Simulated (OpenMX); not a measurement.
**Si under changes of volume**

One of the cells (20.165 Å³/atom); the others are scaled copies at fixed shape and fractional positions:

```
Si
1.0
     0.00000    2.72185    2.72185
     2.72185    0.00000    2.72185
     2.72185    2.72185    0.00000
Si
2
Direct
  0.50000 0.50000 0.50000
  0.75000 0.75000 0.75000
```

| Quantity | Value |
| --- | --- |
| Program | OpenMX 3.8.5 |
| Functional | PBE |
| Potentials or basis | OpenMX 2013 PBE set, Si7.0-s2p1d1, fixed grid of 32 × 32 × 32 points |
| k mesh | 9 × 9 × 9 |
| Occupations | fermi-dirac, width 0.05 eV |
| Spin | no spin polarisation |

```csv
volume (Å³/atom),energy over the lowest point (meV/atom),gap on the mesh (eV)
18.955,39.19,0.79
19.358,?,?
19.761,8.84,0.89
20.165,1.99,0.93
20.568,0.00,0.98
20.971,2.36,1.02
21.375,8.67,1.06
```

Question: What does the run at 19.358 Å³/atom give?

Answer: Energy over the lowest point 21.00 meV/atom; gap on the mesh 0.84 eV.

Worked out: A Birch-Murnaghan fit of order 3 (a polynomial in V^(-2/3)) to the other rows has its minimum at 20.54 Å³/atom with B0 = V·E''(V) = 89 GPa and B' = 4.3. It gives 21.04 meV/atom at 19.358 Å³/atom, against the run's 21.00. A straight line through the other rows of the gap, of slope 2.25 eV per unit of ln V, gives 0.84 eV, against the run's 0.84.

Energies are extrapolated to zero smearing.

Caveats: an odd mesh through Γ misses points on the zone boundary, where band edges often lie; the basis of atomic orbitals isn't converged, which shifts pressures, moduli and gaps.

Run times: 7 timed runs behind this (PBE single point; inputs of 2 atoms) needed 20 to 22 s of wall time each (median 21 s), on one thread of Arm Neoverse V2. Launch command: `openmx Si.dat -nt 1 > Si.std`. The hosts were shared with other jobs.
